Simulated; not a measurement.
# Ge2Mo: further runs on a relaxed guess

This session takes a relaxed cell of Ge2Mo and sets out to see whether it has a gap, which orbitals make up the states near it and how charge is shared, tighten the relaxation and test it by its phonons.

Computed with an electronic-structure code (DFT PBE, scalar-relativistic, plane waves, PAW, unless a step's input says otherwise).

1 further run of the same task is left out (set aside as unsound or not needed).

## (1) The starting structure

Symmetry: I4/mmm, No. 139, tetragonal system. Conventional cell: a = 3.337 Å, b = 3.337 Å, c = 8.287 Å, α = 90.00°, β = 90.00°, γ = 90.00°. Ge (site symmetry 4mm) is surrounded by 5 Ge at 2.68 to 2.78 Å and 5 Mo at 2.71 to 2.80 Å. Mo (site symmetry 4/mmm) is surrounded by 10 Ge at 2.71 to 2.80 Å.

Structure file:

```cif
data_structure
_symmetry_space_group_name_H-M 'I4/mmm'
_symmetry_Int_Tables_number 139
_cell_length_a 3.3368
_cell_length_b 3.3368
_cell_length_c 8.2865
_cell_angle_alpha 90.000
_cell_angle_beta 90.000
_cell_angle_gamma 90.000
_cell_volume 92.26
loop_
_atom_site_label
_atom_site_type_symbol
_atom_site_symmetry_multiplicity
_atom_site_Wyckoff_symbol
_atom_site_fract_x
_atom_site_fract_y
_atom_site_fract_z
_atom_site_occupancy
Ge1 Ge 4 e 0.50000 0.50000 0.16169 1
Mo1 Mo 2 a 0.00000 0.00000 0.00000 1
```

At a tolerance of 0.05 Å it has space group I4/mmm (No. 139); it has 15.38 Å³/atom, an uncorrected energy of -0.14 eV/atom over the elements.

## (2) Electronic structure at the relaxed geometry

The input, input.yaml:

```yaml
crystal:
  lattice:
    - [-1.6683769397, 1.6683769397, 4.1432660562]
    - [1.6683769397, -1.6683769397, 4.1432660562]
    - [1.6683769397, 1.6683769397, -4.1432660562]
  atoms:
    - { symbol: Ge, position: [0.6616858099, 0.6616858099, 0.0] }
    - { symbol: Ge, position: [0.3383141901, 0.3383141901, 0.0] }
    - { symbol: Mo, position: [0.0, 0.0, 0.0] }
basis:
  ecutwfc: 420
kpoints:
  mp_grid: { grid: [20, 20, 20] }
  band_path:
    path:
      - [[0.0, 0.0, 0.0], [0.0, 0.0, 0.5], [0.25, 0.25, 0.25], [0.0, 0.5, 0.0], [0.0, 0.0, 0.0], [0.5, 0.5, -0.5], [0.29053617, 0.70946383, -0.29053617]]
      - [[-0.29053617, 0.29053617, 0.29053617], [0.0, 0.0, 0.0]]
      - [[0.0, 0.0, 0.5], [-0.08107234, 0.08107234, 0.5]]
      - [[0.5, 0.5, -0.08107234], [0.5, 0.5, -0.5]]
    npoints: 14
hamiltonian:
  xc: pbe
scf:
  occupations: { method: gaussian, width: 0.1 }
  n_extra_bands: 7
output:
  forces: true
  stress: true
  eigenvalues: true
  populations: true
  dos: { projected: true, de: 0.02, nscf_kmesh: { grid: [24, 24, 24] } }
  bader: true
```

The run is started by

```console
dft run input.yaml --threads 1 --pin off --max-ram 2560MiB --backend cpu --events-out ev --progress --plain --runs-dir out
```

The program printed:

```text
Warning: RAYON_NUM_THREADS=1 ignored (pool sized by the plan → 1); use --threads N
basis.fft_grid_basis auto: the FFT boxes are laid along the combinations [[1, 0, 1], [0, 1, 1], [0, 0, 1]] of the cell's own vectors, 3.337, 3.337 and 4.768 Å long. The dense box has 24×24×32 points. Along the cell's own vectors, as sized, it would have 32×32×32, 1.78 times as many. Of the 16 symmetry operations that the crystal satisfies within crystal.symmetry.tolerance (time reversal apart; of a slab, those that keep its plane) the dense box along the cell's own vectors carries 16, and the one as laid loses 12 of those. basis.fft_grid_basis: typed keeps the cell's own vectors: state it where this run's energies or levels are differenced outside the engine with another run's, or held beside a run that keeps those vectors.
scf.n_extra_bands = 7 over 21 filled bands (N_el = 42.0): the run solves 28 bands
Engine: dft, x86_64-unknown-linux-gnu
Pseudopotentials: kind: paw
Pseudopotential: Ge, paw, valence charge 14, recommended cutoff 420 eV (normal), Ge.paw
Pseudopotential: Mo, paw, valence charge 14, recommended cutoff 420 eV (normal), Mo.paw
Functional definition: PBE
  parameter kappa = 0.804
  parameter beta = 0.06672455060314922
  exchange = pbe_x(kappa = kappa, mu = beta*pi^2/3)
  correlation = pbe_c(beta = beta)
Crystal: 3 atoms, lattice volume = 46.131 Å³
Basis set: ecut = 420 eV, 897 PW (Γ), FFT grids on a1+a3, a2+a3, a3, exchange–correlation on 48×48×64 points (8 copies of the dense FFT grid, shifted against one another)
Bands: 28, of which v1, the nominal top of the filled ones, is band 21 counted from 1 (20 counted from 0)
Symmetry: 16 space group operations
Space group: I4/mmm (ITA 139), of the structure as read, at distance tolerance 3.6e-5 Å
k-points: 641 of 8000
Non-local potential: Ge, projectors of the file, l = 0: 2, l = 1: 2, l = 2: 3, l = 3: 1
Non-local potential: Mo, projectors of the file, l = 0: 3, l = 1: 2, l = 2: 2, l = 3: 1
PAW form: soft (Blöchl's): semilocal exchange-correlation on the pseudo side does not see the compensation charge
PAW one-centre angular grid: Ge, 590 points (default); XC on 64 Gauss nodes
PAW one-centre angular grid: Mo, 590 points (default); XC on 64 Gauss nodes
Initial density: superposition of atomic densities (neutral atoms: chi_scale 0, normalization atom), corrected by the library's trained network
Initial wavefunctions: pseudopotential atomic-orbital guess
Functional: x = pbe(κ = 0.804, μ = 0.2195149727645171), c = pbe(β = 0.06672455060314922)
SCF iter   1: F=—  HF=-13546.407997 eV  |F-HF|=—  |Δ(HF+E_count)|=         —  Δρ=2.83e-3  dr2=2.55e-3  ethr=1.77e-3  ⟨swp⟩=5.4  Hψ=73143  notcnv=0  defer=48
preconditioner: auto → Kerker (q_TF=auto, 2.686 Å⁻¹)  [metal: Δε(μ)=0.007 eV  Ē_g=20.732 eV  σ=0.100 eV  W_gap=0.04  n_scr=14 (ndim 8)  ℏωp=31.9 eV  f_vac=0.000  D(μ)=0.69/eV (n_scr^D=2)]
SCF iter   2: F=—  HF=-13546.409214 eV  |F-HF|=—  |Δ(HF+E_count)|=   1.22e-3  Δρ=1.64e-3  dr2=9.82e-4  ethr=6.08e-6  ⟨swp⟩=1.7  Hψ=25999  notcnv=0  defer=48
SCF iter   3: F=—  HF=-13546.409373 eV  |F-HF|=—  |Δ(HF+E_count)|=   1.59e-4  Δρ=2.88e-4  dr2=5.85e-5  ethr=2.34e-6  ⟨swp⟩=2.4  Hψ=23896  notcnv=0  defer=48
SCF iter   4: F=—  HF=-13546.409328 eV  |F-HF|=—  |Δ(HF+E_count)|=   4.50e-5  Δρ=1.29e-4  dr2=7.77e-6  ethr=1.39e-7  ⟨swp⟩=2.0  Hψ=26671  notcnv=0  defer=48
SCF iter   5: F=—  HF=-13546.409327 eV  |F-HF|=—  |Δ(HF+E_count)|=   1.13e-6  Δρ=3.42e-5  dr2=2.86e-7  ethr=1.85e-8  ⟨swp⟩=3.0  Hψ=30664  notcnv=0  defer=48
SCF iter   6: F=-13546.409327 eV  HF=-13546.409327 eV  |F-HF|=4.10e-9  |Δ(HF+E_count)|=   8.31e-8  Δρ=7.18e-6  dr2=2.07e-8  ethr=2.38e-10  ⟨swp⟩=7.1  Hψ=66338  notcnv=0
SCF 1 converged in 6 iterations: F = -13546.409327 eV  dr2 = 2.07e-8
NSCF: frozen V_eff on 130 k-points
NSCF: frozen V_eff on 1063 k-points
SCF converged after 6 iterations
Free energy (F): -13546.409327 eV
Harris-Foulkes:  -13546.409327 eV  (|F-HF|=4.10e-9)
Internal energy: -13546.405751 eV  (E = F + TS)
E sigma→0 (E₀):  -13546.407539 eV
Entropy (-TS):   -0.003576 eV (-1.192 meV/atom)
Fermi energy:    16.576327 eV
--- Per-component energies (eV) ---
  E_band       = -191.159109
  E_kinetic    = 667.087823
  E_local      = -4707.739892  (includes V_loc(G=0)·N_el)
  E_nonlocal   = 980.929191
  E_hartree    = 2000.005001
  E_xc         = -336.539629
  E_vxc        = -360.981404  (∫ρ·V_xc dr)
  E_paw        = -7241.710196  (= ΣΔE_a)
  E_vpaw       = -770.468309  (= ΣTr[D̂ρ^β])
  E_aug_tail   = 0.000725  (compensation charges beyond the density's cutoff)
  E_ewald      = -4908.438774
  E_smearing   = -0.003576  (= −TS)
  E_closure    = -0.000000  (closes the sum)
  Σ components = -13546.409327   (vs F -13546.409327, Δ=0.00e0)
--- Forces (eV/Å), atoms counted from 1 ---
  atom   1  Ge     0.00000000    -0.00000000     0.00303404
  atom   2  Ge     0.00000000     0.00000000    -0.00303404
  atom   3  Mo    -0.00000000     0.00000000     0.00000000
  max |Σ_I F_I| component: 8.33e-17 eV/Å
--- Stress (GPa, compression-positive) ---
       -0.003524       0.000000       0.000000
        0.000000      -0.003524       0.000000
        0.000000       0.000000       0.004544
  P = ⅓ Tr σ = -0.0008 GPa (-0.008 kbar)
--- Band table (eV; the first three rows and the last of 641) ---
  k-point 0: bands = ["-44.2567", "-18.3640", "-18.3280", "-18.3280", "-8.0699", "-8.0687", "-8.0494", "-8.0278", "-8.0278", "-7.9960", "-7.9882", "-7.9872", "-7.9872", "-7.9462", "3.2619", "10.8181", "11.8630", "14.0754", "14.3720", "14.3720", "16.9995", "19.3247", "20.0474", "20.2001", "20.2001", "21.3529", "21.3529", "21.7557"]
  k-point 1: bands = ["-44.2562", "-18.3632", "-18.3318", "-18.3313", "-8.0706", "-8.0671", "-8.0502", "-8.0291", "-8.0277", "-7.9942", "-7.9925", "-7.9883", "-7.9824", "-7.9456", "3.3331", "10.8823", "11.7286", "14.0891", "14.2264", "14.5734", "16.7578", "18.9517", "19.7968", "20.2148", "20.3684", "20.9541", "21.7924", "22.4162"]
  k-point 2: bands = ["-44.2548", "-18.3608", "-18.3427", "-18.3412", "-8.0739", "-8.0627", "-8.0514", "-8.0320", "-8.0268", "-7.9963", "-7.9910", "-7.9900", "-7.9772", "-7.9434", "3.5446", "11.0632", "11.4308", "13.8378", "14.1329", "15.0376", "16.1129", "18.3078", "19.5963", "20.2413", "20.4512", "20.5989", "22.6394", "23.5092"]
  k-point 640: bands = ["-44.2565", "-18.3737", "-18.3280", "-18.3280", "-8.1243", "-8.0779", "-8.0684", "-8.0684", "-8.0623", "-7.9795", "-7.9536", "-7.9491", "-7.9491", "-7.9310", "4.9347", "6.3604", "13.8662", "15.1376", "16.0931", "16.0931", "16.2803", "16.2803", "17.0291", "19.3975", "20.7471", "23.8300", "25.2967", "25.5667"]
--- Löwdin populations: 3 sites ---
  site symbol       q [e]
     0     Ge     13.9730
     1     Ge     13.9730
     2     Mo     13.9401
  spilling = 0.002712 (of n_electrons = 42.000000)
--- Bader charges: 3 sites ---
  site symbol  charge [e]  shift [e]
     0     Ge     -0.1576     0.0001
     1     Ge     -0.1576     0.0001
     2     Mo      0.3152     0.0001
  estimated error of the sums over rays = 7.3e-4 e
```

Wall time 2 min (1 thread of AMD EPYC 7R43 (Zen 3), shared host); peak memory 1.2 GiB.

Site by site:

```tsv
atom	Löwdin electrons	Bader charge (e)	Bader volume (Å³)
Ge1	13.97	-0.16	15.3
Ge2	13.97	-0.16	15.3
Mo3	13.94	+0.32	15.6
```

From bands.tsv, the levels nearest the Fermi level at the path's corners, in eV from the Fermi level:

```tsv
point	band 18	band 19	band 20	band 21	band 22	band 23	band 24	band 25
Γ	-2.50	-2.20	-2.20	0.42	2.75	3.47	3.62	3.62
X	-5.09	-3.83	-2.61	-1.02	1.86	1.99	3.01	3.21
P	-5.51	-2.60	-1.81	-1.81	-0.19	1.86	3.84	4.27
N	-4.25	-2.16	-2.07	-0.10	1.80	2.66	3.54	3.69
Γ	-2.50	-2.20	-2.20	0.42	2.75	3.47	3.62	3.62
M	-1.44	-0.48	-0.48	-0.30	-0.30	0.45	2.82	4.17
S	-2.30	-2.13	-2.09	-0.05	1.35	3.30	3.61	4.31
S0	-2.30	-2.13	-2.09	-0.05	1.35	3.30	3.61	4.31
Γ	-2.50	-2.20	-2.20	0.42	2.75	3.47	3.62	3.62
X	-5.09	-3.83	-2.61	-1.02	1.86	1.99	3.01	3.21
R	-4.00	-3.86	-2.50	-1.53	1.57	1.84	1.88	4.63
G	-4.00	-3.86	-2.50	-1.53	1.57	1.84	1.88	4.63
M	-1.44	-0.48	-0.48	-0.30	-0.30	0.45	2.82	4.17
```

States per cell in windows of 1 eV, from dos.tsv and pdos.tsv (zero at the Fermi level):

| from | to | total | Ge 4s | Ge 4p | Mo 4d |
| --- | --- | --- | --- | --- | --- |
| -8 | -7 | 0.55 | 0.28 | 0.14 | 0.12 |
| -7 | -6 | 0.33 | 0.15 | 0.10 | 0.07 |
| -6 | -5 | 0.99 | 0.05 | 0.67 | 0.21 |
| -5 | -4 | 1.05 | 0.10 | 0.63 | 0.28 |
| -4 | -3 | 1.29 | 0.15 | 0.58 | 0.49 |
| -3 | -2 | 2.73 | 0.14 | 0.99 | 1.52 |
| -2 | -1 | 2.90 | 0.08 | 1.03 | 1.71 |
| -1 | 0 | 1.03 | 0.02 | 0.16 | 0.84 |
| 0 | 1 | 0.89 | 0.13 | 0.21 | 0.53 |
| 1 | 2 | 2.54 | 0.33 | 0.51 | 1.65 |
| 2 | 3 | 1.17 | 0.18 | 0.43 | 0.51 |
| 3 | 4 | 2.08 | 0.25 | 0.89 | 0.66 |
| 4 | 5 | 1.59 | 0.12 | 0.83 | 0.36 |

The solved bands begin to run out at 5.2 eV, so nothing above is shown.

A further 31 or so states lie below the table's range.

[end of part 1 of 3]
